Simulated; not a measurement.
# Si on a Si(111) slab cut from the Fd-3m phase: a line through a two-coordinate scan

One line of a two-coordinate grid on Si on a Si(111) slab cut from the Fd-3m phase (4 atoms of substrate and one adsorbate in a 1 × 1 cell): position of Si5 along the long diagonal of the hexagonal surface cell, from above Si4 is varied, at height of Si5 above the plane of Si4 = 1.73 Å.

Method: DFT LDA, scalar-relativistic, plane waves, PAW.

19 further runs of the same task are left out: 19 set aside as unsound or not needed.

### Step 1. The system as given

The structure is trigonal, space group P3m1 (No. 156). Conventional cell: a = 3.820 Å, b = 3.820 Å, c = 20.877 Å, α = 90.00°, β = 90.00°, γ = 120.00°. Si (site symmetry 3m) is surrounded by 3 Si at 2.34 Å. Around Si (site symmetry 3m) lie 4 Si at 2.34 to 2.46 Å. Si (site symmetry 3m) has 4 Si at 2.30 to 2.46 Å as nearest neighbours. Si (site symmetry 3m) is surrounded by 1 Si at 1.73 Å.

Structure file:

```
CELL_PARAMETERS angstrom
3.81975 0.00000 0.00000
-1.90988 3.30800 0.00000
0.00000 0.00000 20.87747
ATOMIC_POSITIONS crystal
Si 0.33333 0.66667 0.19159
Si 0.00000 0.00000 0.22894
Si 0.00000 0.00000 0.34659
Si 0.66667 0.33333 0.37732
Si 0.66667 0.33333 0.46018
```

This is the geometry of the first run shown, built on a cell relaxed beforehand with the same method.

### Step 2. The scan

Atoms count from 1 in the order of the input.

Si is moved along a line over the surface and along the normal, above a rigid substrate.

First coordinate, position of Si5 along the long diagonal of the hexagonal surface cell, from above Si4: 9 values from 0.00 to 5.88 Å, periodic. Second coordinate, height of Si5 above the plane of Si4: 8 values from −0.19 to 3.97 Å.

Nothing else is relaxed. Points are written as (first, second).

### Step 3. Grid point (0.00 Å, 1.73 Å)

The cell repeats along c, and a dipole correction in the vacuum removes the field between the copies.

input.yaml

```yaml
crystal:
  lattice:
    - [3.8197534856, 0.0, 0.0]
    - [-1.9098767428, 3.3080035547, 0.0]
    - [0.0, 0.0, 20.8774703619]
  atoms:
    - { symbol: Si, position: [0.3333333333, 0.6666666667, 0.1915940931] }
    - { symbol: Si, position: [0.0, 0.0, 0.2289407592] }
    - { symbol: Si, position: [0.0, 0.0, 0.3465910495] }
    - { symbol: Si, position: [0.6666666667, 0.3333333333, 0.3773191975] }
    - { symbol: Si, position: [0.6666666667, 0.3333333333, 0.4601836427], spin: 2.0 }
basis:
  ecutwfc: 420
kpoints:
  mp_grid: { grid: [9, 9, 1] }
hamiltonian:
  xc: lda
scf:
  occupations: { method: gaussian, width: 0.05 }
output:
  forces: true
  eigenvalues: true
  populations: true
magnetization:
  spin_polarized: true
efield:
  axis: 3
  dipole_correction: true
  ramp_width: 0.04
```

Command:

```
$ dft run input.yaml --threads 1 --pin off --max-ram 3072MiB --backend cpu --events-out ev --progress --plain --runs-dir out
```

The program printed, cut to the lines that bear on the results:

```text
Warning: RAYON_NUM_THREADS=1 ignored (pool sized by the plan → 1); use --threads N
[...]
Pseudopotentials: kind: paw
Pseudopotential: Si, paw, valence charge 4, recommended cutoff 420 eV (normal), Si.paw
Functional definition: SPW92
[...]
Crystal: 5 atoms, lattice volume = 263.803 Å³
Basis set: ecut = 420 eV, 5169 PW (Γ)
Bands: 16, of which v1, the nominal top of the filled ones, is band 10 counted from 1 (9 counted from 0)
Symmetry: 6 space group operations
k-points: 12 of 81 (time reversal used)
[...]
Starting moments: Σ|m| = 2 μB on 1 of 5 sites
[...]
SCF iter   1: F=—  HF=-3036.786408 eV  |F-HF|=—  |Δ(HF+E_count)|=         —  Δρ=2.12e-2 (↑1.82e-2 ↓2.12e-2)  dr2=5.40e0  dr2_m=1.77e-1  M=0.542 μB ∫|m|=0.775 μB  β_m=0.30  ethr=3.10e-3  p=0.000 e·Å  D=1.28e-9 V/Å  ΔV_dip=-0.00 eV  dr2_dipole=3.44e-1  V_vac-E_F(+/−)=6.64/6.64 eV  [...]
spin=Collinear: LDOS preconditioning applied to the charge; magnetization (m = ρ↑ − ρ↓) channel mixes plain (no charge-response kernel on spin).
[...]
spin-set hold released at iteration 8 (site moments contracting): the magnetisation degrees of freedom join the quasi-Newton model from the next iteration; the mixer history was flushed
[...]
density mixer auto → msr1: a metal under ldos (density of states about μ 0.91 of a free-electron gas's, 10 screened modes)
[...]
SCF iter  19: F=-3035.652844 eV  HF=-3035.652844 eV  |F-HF|=1.00e-11  |Δ(HF+E_count)|=  5.30e-10  Δρ=7.76e-8 (↑7.74e-8 ↓7.76e-8)  dr2=3.50e-11  dr2_m=1.18e-11  M=-0.000 μB ∫|m|=0.000 μB  ethr=1.98e-12  p=-0.067 e·Å  D=-4.62e-2 V/Å  ΔV_dip=0.97 eV  dr2_dipole=7.13e-12  [...]
WARN: the starting moments were not kept: the SCF closed with an absolute magnetisation of 1.3e-5 μB, where they sum to 2 μB in size (1 site). That is at most 0.1 of that sum. Measured as dr2_m measures the in/out step, that magnetisation stands 1.6e-11 eV from none, at or under the [...]
SCF converged after 19 iterations
Magnetization: -0.0000 μB (10.0000 up, 10.0000 down)
Absolute magnetization: 0.0000 μB (∫|ρ↑−ρ↓|, with the PAW one-centre terms)
Spin contamination: 0.0000 ħ² per cell (⟨S²⟩ above its minimum at these occupations)
Per-site moments (μB) at R_I (Å): [(-2.7598700320443644e-6, 0.9648835950262374), (-2.2645429168962976e-7, 0.9648835950262374), (-1.2540214034277082e-6, 0.947409429655453), (-1.6305472053019804e-7, 0.7136249994712934), (-2.8473025875612325e-7, 0.7136249994712934)]
Free energy (F): -3035.652844 eV
[...]
E sigma→0 (E₀):  -3035.650606 eV
Entropy (-TS):   -0.004476 eV (-0.895 meV/atom)
Fermi energy:    -1.219389 eV
Dipole field:    D = -0.046245 V/Å  (p = -0.067419 e·Å, saw-weighted, corrected)
Work function:   Φ+ = 6.0797 eV   Φ− = 5.1142 eV
Levels:          The Fermi level and band energies are counted from a zero that moves with the ramp; work functions are not
[...]
--- Forces (eV/Å), atoms counted from 1 ---
  atom   1  Si     0.00000000    -0.00000000     0.64104818
  atom   2  Si    -0.00000000     0.00000000    -0.57562718
  atom   3  Si    -0.00000000    -0.00000000    -1.38364689
  atom   4  Si    -0.00000000     0.00000000   -17.72898262
  atom   5  Si     0.00000000    -0.00000000    19.04725001
[...]
--- Band table (eV; the first three rows and the last of 24) ---
  k-point 0 ↑: bands = ["-13.7870", "-11.8458", "-9.1327", "-5.3641", "-3.2115", "-3.2115", "-2.9011", "-1.5083", "-1.5083", "-0.7503", "0.0166", "0.3592", "0.3592", "1.5959", "2.3173", "2.3173"]
[...]
--- Löwdin populations: 5 sites ---
  site symbol       q [e]    m [muB]
     0     Si      3.9491    -0.0000
     1     Si      3.9735     0.0000
     2     Si      3.8714    -0.0000
     3     Si      3.9988    -0.0000
     4     Si      3.8897    -0.0000
  spilling = 0.015869 (of n_electrons = 20.000000)
```

Run time: 9.2 s. Hardware: 1 thread of Intel Xeon 6975P-C (Granite Rapids), shared host; peak memory 0.46 GiB.

Read from this run: work function 6.08 eV (top face), 5.11 eV (bottom face); dipole along +c -0.067 e·Å per cell.

### Step 4. Point (0.74 Å, 1.73 Å)

input.yaml: that of step 3 with these lines changed.

```diff
@@ -10,3 +10,3 @@
     - { symbol: Si, position: [0.6666666667, 0.3333333333, 0.3773191975] }
-    - { symbol: Si, position: [0.6666666667, 0.3333333333, 0.4601836427], spin: 2.0 }
+    - { symbol: Si, position: [0.7777777778, 0.2222222222, 0.4601836427], spin: 2.0 }
 basis:
```

Command:

```
$ dft run input.yaml --threads 1 --pin off --max-ram 3072MiB --backend cpu --events-out ev --progress --plain --runs-dir out
```

The program printed, cut to the lines that bear on the results:

```text
[...]
SCF converged after 20 iterations
Magnetization: 0.1706 μB (10.0853 up, 9.9147 down)
Absolute magnetization: 0.1725 μB (∫|ρ↑−ρ↓|, with the PAW one-centre terms)
Spin contamination: 0.0020 ħ² per cell (⟨S²⟩ above its minimum at these occupations)
Per-site moments (μB) at R_I (Å): [(0.03466600783044322, 0.96488359494201), (0.005532028506283092, 0.96488359494201), (0.010116154965943203, 0.9474094295696721), (0.0022698187495963106, 0.7753781605856601), (0.0053554929675903255, 0.7753781605856601)]
Free energy (F): -3037.786668 eV
[...]
E sigma→0 (E₀):  -3037.784218 eV
Entropy (-TS):   -0.004900 eV (-0.980 meV/atom)
Fermi energy:    -1.029827 eV
Dipole field:    D = -0.016240 V/Å  (p = -0.023675 e·Å, saw-weighted, corrected)
Work function:   Φ+ = 5.4876 eV   Φ− = 5.1486 eV
Levels:          The Fermi level and band energies are counted from a zero that moves with the ramp; work functions are not
[...]
--- Forces (eV/Å), atoms counted from 1 ---
  atom   1  Si    -0.07828258     0.04519647     0.64390065
  atom   2  Si    -0.05233387     0.03021497    -0.41934860
  atom   3  Si     0.24889076    -0.14369715    -1.21917383
  atom   4  Si    -3.56283161     2.05700179    -7.99811281
  atom   5  Si     3.44455968    -1.98871746     8.99274711
[...]
--- Band table (eV; the first three rows and the last of 50) ---
  k-point 0 ↑: bands = ["-13.5486", "-11.6393", "-8.8537", "-5.2674", "-3.2943", "-2.5769", "-2.5306", "-1.2931", "-1.2898", "-0.9155", "-0.0194", "0.0180", "1.5210", "1.7331", "2.4003", "2.5725"]
[...]
--- Löwdin populations: 5 sites ---
  site symbol       q [e]    m [muB]
     0     Si      3.9624     0.1086
     1     Si      3.9631     0.0042
     2     Si      3.9198     0.0253
     3     Si      3.9443     0.0029
     4     Si      3.9014     0.0245
  spilling = 0.015454 (of n_electrons = 20.000000)
```

It took 21 s on 1 thread of Intel Xeon 6975P-C (Granite Rapids), shared host; peak memory 0.52 GiB.

Read from this run: work function 5.49 eV (top face), 5.15 eV (bottom face); dipole along +c -0.024 e·Å per cell.

### Step 5. The run at (1.47 Å, 1.73 Å)

input.yaml: that of step 4 with these lines changed.

```diff
@@ -10,3 +10,3 @@
     - { symbol: Si, position: [0.6666666667, 0.3333333333, 0.3773191975] }
-    - { symbol: Si, position: [0.7777777778, 0.2222222222, 0.4601836427], spin: 2.0 }
+    - { symbol: Si, position: [0.8888888889, 0.1111111111, 0.4601836427], spin: 2.0 }
 basis:
```

Command:

```
$ dft run input.yaml --threads 1 --pin off --max-ram 3072MiB --backend cpu --events-out ev --progress --plain --runs-dir out
```

The program printed, cut to the lines that bear on the results:

```text
Warning: RAYON_NUM_THREADS=1 ignored (pool sized by the plan → 1); use --threads N
[...]
Pseudopotentials: kind: paw
Pseudopotential: Si, paw, valence charge 4, recommended cutoff 420 eV (normal), Si.paw
Functional definition: SPW92
[...]
Crystal: 5 atoms, lattice volume = 263.803 Å³
Basis set: ecut = 420 eV, 5169 PW (Γ)
Bands: 16, of which v1, the nominal top of the filled ones, is band 10 counted from 1 (9 counted from 0)
Symmetry: 2 space group operations
k-points: 25 of 81 (time reversal used)
[...]
Starting moments: Σ|m| = 2 μB on 1 of 5 sites
[...]
SCF iter   1: F=—  HF=-3039.891104 eV  |F-HF|=—  |Δ(HF+E_count)|=         —  Δρ=1.65e-2 (↑1.65e-2 ↓1.46e-2)  dr2=3.91e0  dr2_m=2.03e-1  M=0.739 μB ∫|m|=0.778 μB  β_m=0.30  ethr=3.10e-3  p=0.000 e·Å  D=1.28e-9 V/Å  ΔV_dip=-0.00 eV  dr2_dipole=3.20e-1  V_vac-E_F(+/−)=6.51/6.51 eV  [...]
spin=Collinear: LDOS preconditioning applied to the charge; magnetization (m = ρ↑ − ρ↓) channel mixes plain (no charge-response kernel on spin).
[...]
WARN: the starting moments were not kept: the SCF closed with an absolute magnetisation of 1.5e-5 μB, where they sum to 2 μB in size (1 site). That is at most 0.1 of that sum. Measured as dr2_m measures the in/out step, that magnetisation stands 1.9e-11 eV from none, at or under the [...]
E sigma→0 (E₀):  -3039.508573 eV
Entropy (-TS):   -0.004498 eV (-0.900 meV/atom)
Fermi energy:    -0.876780 eV
Dipole field:    D = 0.014588 V/Å  (p = 0.021267 e·Å, saw-weighted, corrected)
Work function:   Φ+ = 4.9531 eV   Φ− = 5.2577 eV
Levels:          The Fermi level and band energies are counted from a zero that moves with the ramp; work functions are not
[...]
--- Forces (eV/Å), atoms counted from 1 ---
  atom   1  Si    -0.00403182     0.00232777     0.57726931
  atom   2  Si    -0.09641910     0.05566760    -0.42133994
  atom   3  Si     0.43054002    -0.24857240    -1.19488356
  atom   4  Si    -0.88398499     0.51036897     0.32648184
  atom   5  Si     0.55389614    -0.31979209     0.71251060
[...]
--- Band table (eV; the first three rows and the last of 50) ---
  k-point 0 ↑: bands = ["-13.3143", "-11.3965", "-8.4495", "-5.1761", "-3.1435", "-2.3032", "-2.0794", "-1.1696", "-1.0451", "-1.0248", "0.2120", "0.4080", "1.7942", "1.9103", "2.7038", "2.7159"]
[...]
--- Löwdin populations: 5 sites ---
  site symbol       q [e]    m [muB]
     0     Si      3.9655     0.0000
     1     Si      3.9561     0.0000
     2     Si      3.9491     0.0000
     3     Si      3.9063    -0.0000
     4     Si      3.9283    -0.0000
  spilling = 0.014732 (of n_electrons = 20.000000)
```

It took 22 s on 1 thread of Intel Xeon 6975P-C (Granite Rapids), shared host; peak memory 0.52 GiB.

This gives work function 4.95 eV (top face), 5.26 eV (bottom face); dipole along +c 0.021 e·Å per cell.

### Step 6. Grid point (2.21 Å, 1.73 Å)

input.yaml: that of step 5 with these lines changed.

```diff
@@ -10,3 +10,3 @@
     - { symbol: Si, position: [0.6666666667, 0.3333333333, 0.3773191975] }
-    - { symbol: Si, position: [0.8888888889, 0.1111111111, 0.4601836427], spin: 2.0 }
+    - { symbol: Si, position: [1.0, 0.0, 0.4601836427], spin: 2.0 }
 basis:
```

Command:

```
$ dft run input.yaml --threads 1 --pin off --max-ram 3072MiB --backend cpu --events-out ev --progress --plain --runs-dir out
```

The program printed, cut to the lines that bear on the results:

```text
Warning: RAYON_NUM_THREADS=1 ignored (pool sized by the plan → 1); use --threads N
[...]
Pseudopotentials: kind: paw
Pseudopotential: Si, paw, valence charge 4, recommended cutoff 420 eV (normal), Si.paw
Functional definition: SPW92
[...]
Crystal: 5 atoms, lattice volume = 263.803 Å³
Basis set: ecut = 420 eV, 5169 PW (Γ)
Bands: 16, of which v1, the nominal top of the filled ones, is band 10 counted from 1 (9 counted from 0)
Symmetry: 6 space group operations
k-points: 12 of 81 (time reversal used)
[...]
Starting moments: Σ|m| = 2 μB on 1 of 5 sites
[...]
SCF iter   1: F=—  HF=-3039.901314 eV  |F-HF|=—  |Δ(HF+E_count)|=         —  Δρ=1.75e-2 (↑1.75e-2 ↓1.42e-2)  dr2=6.00e0  dr2_m=2.71e-1  M=0.214 μB ∫|m|=0.569 μB  β_m=0.30  ethr=3.10e-3  p=0.000 e·Å  D=1.28e-9 V/Å  ΔV_dip=-0.00 eV  dr2_dipole=1.61e0  V_vac-E_F(+/−)=6.22/6.22 eV  ⟨swp⟩=9.8  [...]
spin=Collinear: LDOS preconditioning applied to the charge; magnetization (m = ρ↑ − ρ↓) channel mixes plain (no charge-response kernel on spin).
[...]
WARN: the starting moments were not kept: the SCF closed with an absolute magnetisation of 5.1e-6 μB, where they sum to 2 μB in size (1 site). That is at most 0.1 of that sum. Measured as dr2_m measures the in/out step, that magnetisation stands 1.6e-12 eV from none, at or under the [...]
E sigma→0 (E₀):  -3039.607829 eV
Entropy (-TS):   -0.000001 eV (-0.000 meV/atom)
Fermi energy:    -0.646985 eV
Dipole field:    D = 0.026628 V/Å  (p = 0.038820 e·Å, saw-weighted, corrected)
Work function:   Φ+ = 4.6373 eV   Φ− = 5.1932 eV
Levels:          The Fermi level and band energies are counted from a zero that moves with the ramp; work functions are not
[...]
--- Forces (eV/Å), atoms counted from 1 ---
  atom   1  Si     0.00000000    -0.00000000     0.57416854
  atom   2  Si    -0.00000000     0.00000000    -0.46609458
  atom   3  Si    -0.00000000    -0.00000000    -1.81805660
  atom   4  Si     0.00000000     0.00000000     1.37371144
  atom   5  Si     0.00000000    -0.00000000     0.33637887
[...]
--- Band table (eV; the first three rows and the last of 24) ---
  k-point 0 ↑: bands = ["-13.4742", "-11.2923", "-8.4559", "-5.2116", "-2.9139", "-2.9139", "-2.3529", "-1.0357", "-0.9408", "-0.9408", "0.6672", "1.2212", "1.2212", "2.0146", "2.0378", "2.0378"]
[...]
--- Löwdin populations: 5 sites ---
  site symbol       q [e]    m [muB]
     0     Si      3.9726    -0.0000
     1     Si      3.9595     0.0000
     2     Si      3.9158    -0.0000
     3     Si      3.9117     0.0000
     4     Si      3.9357    -0.0000
  spilling = 0.015236 (of n_electrons = 20.000000)
```

Run time: 8.8 s. Hardware: 1 thread of Intel Xeon 6975P-C (Granite Rapids), shared host; peak memory 0.46 GiB.

This gives work function 4.64 eV (top face), 5.19 eV (bottom face); dipole along +c 0.039 e·Å per cell.

### Step 7. The run at (2.94 Å, 1.73 Å)

input.yaml: that of step 6 with these lines changed.

```diff
@@ -10,3 +10,3 @@
     - { symbol: Si, position: [0.6666666667, 0.3333333333, 0.3773191975] }
-    - { symbol: Si, position: [1.0, 0.0, 0.4601836427], spin: 2.0 }
+    - { symbol: Si, position: [1.1111111111, -0.1111111111, 0.4601836427], spin: 2.0 }
 basis:
```

Command:

```
$ dft run input.yaml --threads 1 --pin off --max-ram 3072MiB --backend cpu --events-out ev --progress --plain --runs-dir out
```

The program printed, cut to the lines that bear on the results:

```text
[...]
SCF converged after 22 iterations
Magnetization: -0.0264 μB (9.9868 up, 10.0132 down)
Absolute magnetization: 0.0306 μB (∫|ρ↑−ρ↓|, with the PAW one-centre terms)
Spin contamination: 0.0004 ħ² per cell (⟨S²⟩ above its minimum at these occupations)
Per-site moments (μB) at R_I (Å): [(-0.007933089158077755, 0.96488359494201), (-0.0010545975400608654, 0.96488359494201), (-0.0005482236072818141, 0.9474094295696721), (9.497666607109996e-5, 0.9474094295696721), (-0.00010835165370005374, 1.0241740419365923)]
Free energy (F): -3039.603162 eV
[...]
E sigma→0 (E₀):  -3039.601123 eV
Entropy (-TS):   -0.004078 eV (-0.816 meV/atom)
Fermi energy:    -0.766593 eV
Dipole field:    D = 0.019869 V/Å  (p = 0.028966 e·Å, saw-weighted, corrected)
Work function:   Φ+ = 4.8028 eV   Φ− = 5.2176 eV
Levels:          The Fermi level and band energies are counted from a zero that moves with the ramp; work functions are not
[...]
--- Forces (eV/Å), atoms counted from 1 ---
  atom   1  Si     0.03675944    -0.02122308     0.58159278
  atom   2  Si     0.06140606    -0.03545280    -0.45047214
  atom   3  Si    -0.46722975     0.26975522    -1.31341254
  atom   4  Si     0.36438628    -0.21037852     1.09200952
  atom   5  Si     0.00467786    -0.00270076     0.09032289
[...]
--- Band table (eV; the first three rows and the last of 50) ---
  k-point 0 ↑: bands = ["-13.3333", "-11.3367", "-8.4233", "-5.1866", "-3.0857", "-2.6229", "-2.0949", "-1.0287", "-0.9813", "-0.7041", "0.3085", "0.9048", "1.1111", "1.9681", "2.4064", "2.7948"]
[...]
--- Löwdin populations: 5 sites ---
  site symbol       q [e]    m [muB]
     0     Si      3.9650    -0.0246
     1     Si      3.9592    -0.0010
     2     Si      3.9166    -0.0010
     3     Si      3.9229     0.0004
     4     Si      3.9401     0.0001
  spilling = 0.014809 (of n_electrons = 20.000000)
```

Wall time 25 s (1 thread of Intel Xeon 6975P-C (Granite Rapids), shared host); peak memory 0.52 GiB.

This gives work function 4.80 eV (top face), 5.22 eV (bottom face); dipole along +c 0.029 e·Å per cell.

[end of part 1 of 2]
